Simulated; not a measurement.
# Ga (Cmce): the listed cell

Whether the element takes this structure at low temperature is a separate question.

Program: an electronic-structure code. Level of theory: DFT PBE, scalar-relativistic, plane waves, PAW. These are calculated values, not measurements.

**1. The starting structure**

Symmetry: Cmce, No. 64, orthorhombic system. Conventional cell: a = 4.523 Å, b = 7.661 Å, c = 4.524 Å, α = 90.00°, β = 90.00°, γ = 90.00°. Around Ga (site symmetry m) lie 7 Ga at 2.48 to 2.79 Å.

As a file:

```
Ga
1.0
     2.26150   -3.83050    0.00000
     2.26150    3.83050    0.00000
     0.00000    0.00000    4.52400
Ga
4
Direct
  0.84510 0.15490 0.08100
  0.65490 0.34510 0.58100
  0.15490 0.84510 0.91900
  0.34510 0.65490 0.41900
```

**2. The listed cell**

input.yaml reads:

```yaml
crystal:
  lattice:
    - [2.2615, -3.8305, 0.0]
    - [2.2615, 3.8305, 0.0]
    - [0.0, 0.0, 4.524]
  atoms:
    - { symbol: Ga, position: [0.8451, 0.1549, 0.081] }
    - { symbol: Ga, position: [0.6549, 0.3451, 0.581] }
    - { symbol: Ga, position: [0.1549, 0.8451, 0.919] }
    - { symbol: Ga, position: [0.3451, 0.6549, 0.419] }
basis:
  ecutwfc: 420
  ecutrho_ratio: 4
kpoints:
  mp_grid: { grid: [10, 10, 10] }
hamiltonian:
  xc: pbe
scf:
  occupations: { method: gaussian, width: 0.05 }
output:
  forces: true
  stress: true
  eigenvalues: true
relax:
  f_tol: 0.01
  max_steps: 40
  cell: { stress_tol: 0.1, fix: [volume] }
```

On the command line:

```sh
$ dft run input.yaml --threads 4 --pin off --max-ram 10240MiB --backend cpu --events-out ev --progress --plain --runs-dir out
```

Output:

```text
Warning: RAYON_NUM_THREADS=4 ignored (pool sized by the plan → 4); use --threads N
Engine: dft, aarch64-unknown-linux-gnu
Pseudopotentials: kind: paw
Pseudopotential: Ga, paw, valence charge 13, recommended cutoff 420 eV (normal), Ga.paw
Functional definition: PBE
  parameter kappa = 0.804
  parameter beta = 0.06672455060314922
  exchange = pbe_x(kappa = kappa, mu = beta*pi^2/3)
  correlation = pbe_c(beta = beta)
Crystal: 4 atoms, lattice volume = 78.380 Å³
Basis set: ecut = 420 eV, 1517 PW (Γ), exchange–correlation on 60×60×64 points (8 copies of the dense FFT grid, shifted against one another)
Bands: 32, of which v1, the nominal top of the filled ones, is band 26 counted from 1 (25 counted from 0)
Symmetry: 8 space group operations
Space group: Cmce (ITA 64), of the structure as read, at distance tolerance 4.3e-5 Å
k-points: 186 of 1000
Non-local potential: Ga, projectors of the file, l = 0: 2, l = 1: 2, l = 2: 3, l = 3: 1
PAW form: soft (Blöchl's): semilocal exchange-correlation on the pseudo side does not see the compensation charge
PAW one-centre angular grid: Ga, 590 points (default); XC on 64 Gauss nodes
Initial density: superposition of atomic densities (neutral atoms: chi_scale 0, normalization atom), corrected by the library's trained network
Initial wavefunctions: pseudopotential atomic-orbital guess
Functional: x = pbe(κ = 0.804, μ = 0.2195149727645171), c = pbe(β = 0.06672455060314922)
SCF iter   1: F=—  HF=-15132.064551 eV  |F-HF|=—  |Δ(HF+E_count)|=         —  Δρ=1.45e-3  dr2=1.59e-3  ethr=1.77e-3  ⟨swp⟩=5.9  Hψ=23162  notcnv=0  defer=7
preconditioner: auto → Kerker (q_TF=auto, 2.548 Å⁻¹)  [metal: Δε(μ)=0.016 eV  Ē_g=16.126 eV  σ=0.050 eV  W_gap=0.17  n_scr=20 (ndim 8)  ℏωp=30.2 eV  f_vac=0.006  D(μ)=0.69/eV (n_scr^D=0)]
SCF iter   2: F=—  HF=-15132.062274 eV  |F-HF|=—  |Δ(HF+E_count)|=   2.28e-3  Δρ=9.59e-4  dr2=7.05e-4  ethr=3.05e-6  ⟨swp⟩=2.0  Hψ=11274  notcnv=0  defer=15
SCF iter   3: F=—  HF=-15132.062107 eV  |F-HF|=—  |Δ(HF+E_count)|=   1.66e-4  Δρ=5.46e-4  dr2=3.11e-4  ethr=1.36e-6  ⟨swp⟩=2.0  Hψ=9406  notcnv=0  defer=15
SCF iter   4: F=—  HF=-15132.062134 eV  |F-HF|=—  |Δ(HF+E_count)|=   2.67e-5  Δρ=2.56e-4  dr2=4.70e-5  ethr=5.99e-7  ⟨swp⟩=2.6  Hψ=10542  notcnv=0  defer=15
SCF iter   5: F=—  HF=-15132.062127 eV  |F-HF|=—  |Δ(HF+E_count)|=   6.44e-6  Δρ=1.30e-4  dr2=7.51e-6  ethr=9.03e-8  ⟨swp⟩=2.0  Hψ=10526  notcnv=0  defer=15
SCF iter   6: F=—  HF=-15132.062125 eV  |F-HF|=—  |Δ(HF+E_count)|=   2.40e-6  Δρ=2.11e-5  dr2=2.74e-7  ethr=1.44e-8  ⟨swp⟩=2.0  Hψ=10451  notcnv=0  defer=15
SCF iter   7: F=-15132.062125 eV  HF=-15132.062125 eV  |F-HF|=6.00e-8  |Δ(HF+E_count)|=   8.56e-8  Δρ=1.08e-5  dr2=5.36e-8  ethr=1.92e-10  ⟨swp⟩=7.7  Hψ=27468  notcnv=0
SCF 1 converged in 7 iterations: F = -15132.062125 eV  dr2 = 5.36e-8
relax step   1: F+E_penalty+E_count = -15132.06212490 eV  Δ(F+E_penalty+E_count) = +0.000e0 eV  max|allowed force component| = 1.306e-1 eV/Å  Δτ_max = 0.0000 Å  P = +1.890 GPa  Ω = 78.380 Å³  fix = [volume]  reactions: volume +1.890 GPa  (7 SCF iters, dr2 threshold 1.00e-7 eV, accepted)
Initial density: handed on by an earlier stage of this run
Initial wavefunctions: those handed on with the density
iter 1 solved again at ethr=2.77e-7 eV; its pass at ethr=3.10e-3 eV (dr2=1.44e-4 eV) is discarded
SCF iter   1: F=—  HF=-15132.064524 eV  |F-HF|=—  |Δ(HF+E_count)|=         —  Δρ=7.74e-4  dr2=1.43e-4  ethr=2.77e-7  ⟨swp⟩=2.1  Hψ=28980  notcnv=0
preconditioner: auto → Kerker (q_TF=auto, 2.548 Å⁻¹)  [metal: Δε(μ)=0.033 eV  Ē_g=16.130 eV  σ=0.050 eV  W_gap=0.34  n_scr=20 (ndim 8)  ℏωp=30.2 eV  f_vac=0.005  D(μ)=0.72/eV (n_scr^D=0)]
SCF iter   2: F=—  HF=-15132.064533 eV  |F-HF|=—  |Δ(HF+E_count)|=   9.18e-6  Δρ=4.29e-4  dr2=5.31e-5  ethr=2.74e-7  ⟨swp⟩=1.0  Hψ=5952  notcnv=0
SCF iter   3: F=—  HF=-15132.064538 eV  |F-HF|=—  |Δ(HF+E_count)|=   5.01e-6  Δρ=4.96e-5  dr2=1.44e-6  ethr=1.02e-7  ⟨swp⟩=2.0  Hψ=10772  notcnv=0
SCF iter   4: F=-15132.064538 eV  HF=-15132.064538 eV  |F-HF|=2.09e-7  |Δ(HF+E_count)|=   1.23e-7  Δρ=1.28e-5  dr2=7.70e-8  ethr=7.69e-10  ⟨swp⟩=5.1  Hψ=25590  notcnv=0
SCF 2 converged in 4 iterations: F = -15132.064538 eV  dr2 = 7.70e-8
relax step   2: F+E_penalty+E_count = -15132.06453765 eV  Δ(F+E_penalty+E_count) = -2.413e-3 eV  max|allowed force component| = 1.749e-2 eV/Å  Δτ_max = 0.0088 Å  P = +1.921 GPa  Ω = 78.380 Å³  energy of the carried Pulay correction = -1.540e-17 eV  fix = [volume]  reactions: volume +1.921 GPa  (4 SCF iters, dr2 threshold 4.00e-7 eV, accepted)
iter 1 solved again at ethr=4.55e-8 eV; its pass at ethr=3.10e-3 eV (dr2=2.37e-5 eV) is discarded
SCF iter   1: F=—  HF=-15132.064757 eV  |F-HF|=—  |Δ(HF+E_count)|=         —  Δρ=1.71e-4  dr2=2.68e-5  ethr=4.55e-8  ⟨swp⟩=2.2  Hψ=28629  notcnv=0
preconditioner: auto → Kerker (q_TF=auto, 2.548 Å⁻¹)  [metal: Δε(μ)=0.010 eV  Ē_g=16.129 eV  σ=0.050 eV  W_gap=0.11  n_scr=20 (ndim 8)  ℏωp=30.2 eV  f_vac=0.005  D(μ)=0.73/eV (n_scr^D=0)]
SCF iter   2: F=—  HF=-15132.064756 eV  |F-HF|=—  |Δ(HF+E_count)|=   2.76e-7  Δρ=1.02e-4  dr2=1.09e-5  ethr=4.55e-8  ⟨swp⟩=1.0  Hψ=5952  notcnv=0
SCF iter   3: F=—  HF=-15132.064754 eV  |F-HF|=—  |Δ(HF+E_count)|=   2.37e-6  Δρ=2.99e-5  dr2=5.24e-7  ethr=2.10e-8  ⟨swp⟩=2.0  Hψ=10771  notcnv=0
SCF iter   4: F=-15132.064754 eV  HF=-15132.064754 eV  |F-HF|=2.67e-8  |Δ(HF+E_count)|=   4.58e-7  Δρ=1.14e-5  dr2=7.97e-8  ethr=2.54e-10  ⟨swp⟩=5.7  Hψ=26843  notcnv=0
SCF 3 converged in 4 iterations: F = -15132.064754 eV  dr2 = 7.97e-8
relax step   3: F+E_penalty+E_count = -15132.06475357 eV  Δ(F+E_penalty+E_count) = -2.159e-4 eV  max|allowed force component| = 4.147e-3 eV/Å  Δτ_max = 0.0014 Å  P = +1.913 GPa  Ω = 78.380 Å³  energy of the carried Pulay correction = -3.851e-18 eV  fix = [volume]  reactions: volume +1.913 GPa  (4 SCF iters, dr2 threshold 1.32e-7 eV, accepted)
Initial wavefunctions: pseudopotential atomic-orbital guess (no wavefunctions were taken with the density)
iter 1 solved again at ethr=4.02e-7 eV; its pass at ethr=3.10e-3 eV (dr2=2.09e-4 eV) is discarded
SCF iter   1: F=—  HF=-15132.064748 eV  |F-HF|=—  |Δ(HF+E_count)|=         —  Δρ=1.18e-5  dr2=8.14e-8  ethr=4.02e-7  ⟨swp⟩=2.5  Hψ=34426  notcnv=0
eigensolver tolerance schedule: the retry pair's looser diagonalisation over-reported the residual by 2565.01 of it (diagonalisation noise at 0.50 of the residual, at the tolerance the schedule requests for it); recorded, not acted on — ethr = c·dr2/N_el stays at c = 1.0e-1
preconditioner: auto → Kerker (q_TF=auto, 2.548 Å⁻¹)  [metal: Δε(μ)=0.011 eV  Ē_g=16.129 eV  σ=0.050 eV  W_gap=0.12  n_scr=20 (ndim 8)  ℏωp=30.2 eV  f_vac=0.005  D(μ)=0.73/eV (n_scr^D=0)]
SCF iter   2: F=—  HF=-15132.064755 eV  |F-HF|=—  |Δ(HF+E_count)|=   6.21e-6  Δρ=7.31e-6  dr2=4.11e-8  ethr=1.57e-10  ⟨swp⟩=2.4  Hψ=10903  notcnv=0
SCF iter   3: F=—  HF=-15132.064755 eV  |F-HF|=—  |Δ(HF+E_count)|=  4.46e-10  Δρ=3.11e-6  dr2=8.73e-9  ethr=7.90e-11  ⟨swp⟩=2.0  Hψ=10458  notcnv=0
SCF iter   4: F=—  HF=-15132.064755 eV  |F-HF|=—  |Δ(HF+E_count)|=   3.60e-9  Δρ=1.00e-6  dr2=1.24e-9  ethr=1.68e-11  ⟨swp⟩=2.0  Hψ=10768  notcnv=0
SCF iter   5: F=—  HF=-15132.064755 eV  |F-HF|=—  |Δ(HF+E_count)|=  2.73e-11  Δρ=5.63e-7  dr2=3.14e-10  ethr=2.39e-12  ⟨swp⟩=2.3  Hψ=10692  notcnv=0
SCF iter   6: F=-15132.064755 eV  HF=-15132.064755 eV  |F-HF|=1.46e-11  |Δ(HF+E_count)|=  3.09e-11  Δρ=1.22e-7  dr2=1.48e-11  ethr=1.00e-12  ⟨swp⟩=4.0  Hψ=19979  notcnv=0
SCF 4 converged in 6 iterations: F = -15132.064755 eV  dr2 = 1.48e-11
relax step   4: F+E_penalty+E_count = -15132.06475469 eV  Δ(F+E_penalty+E_count) = -1.118e-6 eV  max|allowed force component| = 4.148e-3 eV/Å  Δτ_max = 0.0000 Å  P = +1.913 GPa  Ω = 78.380 Å³  fix = [volume]  reactions: volume +1.913 GPa  stress off target by 2.64e-2 GPa on what of the cell is left free  SCF on the basis re-selected at this cell (its energy is not comparable with the rows above)  (6 SCF iters)
basis re-selected at this cell: Δ(F+E_penalty+E_count) = -1.118e-6 eV, ΔP = -0.000 GPa vs the last step (what re-selecting the basis moved, of the pressure what is left beyond the Pulay correction that the steps carried, after the strain that the cell walked since its last selection, with what the two solves' SCF thresholds leave and, on support functions, any second-order correction that the steps lacked; it is no measure of the basis error at this ecutwfc). This SCF's stress stands 2.64e-2 GPa from its target on what of the cell is left free (relax.cell.stress_tol is 1.00e-1 GPa) and its largest allowed force component is 4.15e-3 eV/Å (relax.f_tol is 1.00e-2 eV/Å): within both
SCF converged after 6 iterations
Free energy (F): -15132.064755 eV
Harris-Foulkes:  -15132.064755 eV  (|F-HF|=1.46e-11)
Internal energy: -15132.063843 eV  (E = F + TS)
E sigma→0 (E₀):  -15132.064299 eV
Entropy (-TS):   -0.000911 eV (-0.228 meV/atom)
Fermi energy:    9.006761 eV
--- Per-component energies (eV) ---
  E_band       = -179.288642
  E_kinetic    = 461.421455
  E_local      = -7595.851065  (includes V_loc(G=0)·N_el)
  E_nonlocal   = 1690.590378
  E_hartree    = 3562.952374
  E_xc         = -277.607438
  E_vxc        = -233.135230  (∫ρ·V_xc dr)
  E_paw        = -7945.488911  (= ΣΔE_a)
  E_vpaw       = -1628.218395  (= ΣTr[D̂ρ^β])
  E_aug_tail   = -0.000417  (compensation charges beyond the density's cutoff)
  E_ewald      = -5028.080219
  E_smearing   = -0.000911  (= −TS)
  E_closure    = -0.000000  (closes the sum)
  Σ components = -15132.064755   (vs F -15132.064755, Δ=0.00e0)
--- Forces (eV/Å), atoms counted from 1 ---
  atom   1  Ga     0.00000000    -0.00238844     0.00414775
  atom   2  Ga     0.00000000     0.00238844     0.00414775
  atom   3  Ga    -0.00000000     0.00238844    -0.00414775
  atom   4  Ga     0.00000000    -0.00238844    -0.00414775
  max |Σ_I F_I| component: 1.39e-17 eV/Å
--- Stress (GPa, compression-positive) ---
        1.939024       0.000000       0.000000
        0.000000       1.888186       0.000000
        0.000000       0.000000       1.910808
  P = ⅓ Tr σ = 1.9127 GPa (19.127 kbar)
--- Band table (eV; the first three rows and the last of 186) ---
  k-point 0: bands = ["-6.0762", "-6.0701", "-6.0370", "-6.0188", "-5.9979", "-5.9767", "-5.9157", "-5.8656", "-5.8402", "-5.8215", "-5.8210", "-5.8069", "-5.7961", "-5.7573", "-5.7404", "-5.6842", "-5.6369", "-5.6220", "-5.6001", "-5.5174", "-1.9901", "4.8347", "5.3448", "7.2486", "7.3116", "8.3065", "9.9540", "9.9683", "10.1286", "14.0940", "14.4129", "15.5828"]
  k-point 1: bands = ["-6.0759", "-6.0712", "-6.0312", "-6.0234", "-5.9978", "-5.9729", "-5.9180", "-5.8859", "-5.8359", "-5.8232", "-5.8204", "-5.8033", "-5.7851", "-5.7517", "-5.7497", "-5.6757", "-5.6366", "-5.6217", "-5.6010", "-5.5204", "-1.9159", "3.8267", "6.3578", "7.3151", "7.3876", "8.3579", "9.7813", "10.1478", "10.2976", "13.4327", "13.9162", "15.0696"]
  k-point 2: bands = ["-6.0810", "-6.0563", "-6.0328", "-6.0294", "-5.9972", "-5.9688", "-5.9133", "-5.9084", "-5.8615", "-5.8501", "-5.7950", "-5.7810", "-5.7735", "-5.7525", "-5.7476", "-5.6593", "-5.6356", "-5.6216", "-5.6035", "-5.5297", "-1.6929", "2.6708", "7.4858", "7.5147", "7.6127", "8.5041", "9.7291", "10.1638", "10.6924", "12.6738", "13.1076", "13.9358"]
  k-point 185: bands = ["-6.0960", "-6.0960", "-6.0186", "-6.0186", "-6.0029", "-6.0029", "-5.9511", "-5.9511", "-5.8439", "-5.8439", "-5.7615", "-5.7615", "-5.7187", "-5.7187", "-5.7024", "-5.7024", "-5.6228", "-5.6228", "-5.5747", "-5.5747", "1.4912", "1.4912", "3.7020", "3.7020", "7.7847", "7.7847", "8.0956", "8.0956", "15.7456", "15.7456", "16.8945", "16.8945"]
--- Relaxed structure (3 steps of the walk, 3 accepted, 1 SCFs on fresh bases) ---
  F+E_penalty+E_count = -15132.06475469 eV   max|allowed force component| = 4.148e-3 eV/Å   (the final SCF, on the basis selected at the relaxed cell)
  cell:  # Å, volume = 78.3799 Å³
    - [2.262570760681584, -3.8329610116379675, 3.943730546617404e-34]
    - [2.262570760681584, 3.8329610116379675, 3.943730546617404e-34]
    - [7.889204949324403e-34, 0.0, 4.518955689650098]
  atoms:
    - { symbol: Ga, position: [0.8440397012750589, 0.15596029872494116, 0.08216852842989851] }
    - { symbol: Ga, position: [0.6559602987249411, 0.3440397012750589, 0.5821685284298985] }
    - { symbol: Ga, position: [0.15596029872494116, 0.8440397012750589, 0.9178314715701016] }
    - { symbol: Ga, position: [0.3440397012750589, 0.6559602987249411, 0.4178314715701016] }
```

Wall time 30 s (4 threads of Arm Neoverse V1, shared host); peak memory 0.64 GiB.

Relaxation path:

| step | energy from step 1 (meV/atom) | largest force component (eV/Å) | pressure (GPa) | volume (Å³/atom) |
| --- | --- | --- | --- | --- |
| 1 | 0.0 | 0.131 | 1.89 | 19.595 |
| 2 | -0.6 | 0.017 | 1.92 | 19.595 |
| 3 | -0.7 | 0.004 | 1.91 | 19.595 |
| 4 | -0.7 | 0.004 | 1.91 | 19.595 |

Step 1 is the start. Step 4 repeats the geometry before it on a plane-wave basis chosen anew for the final cell, which leaves the energy as it was. The run keeps the 8 symmetry operations that it found, so it can't reach a distortion that breaks them.

In short: volume 19.595 Å³/atom, pressure 1.91 GPa, a metal on this mesh.

**3. Results**

| quantity | value |
| --- | --- |
| volume | 19.595 Å³/atom |
| pressure | 1.91 GPa |
| conventional cell | a = 4.525 Å, b = 7.666 Å, c = 4.519 Å, α = 90.00°, β = 90.00°, γ = 90.00° |
| gap on the mesh | none (metal) |

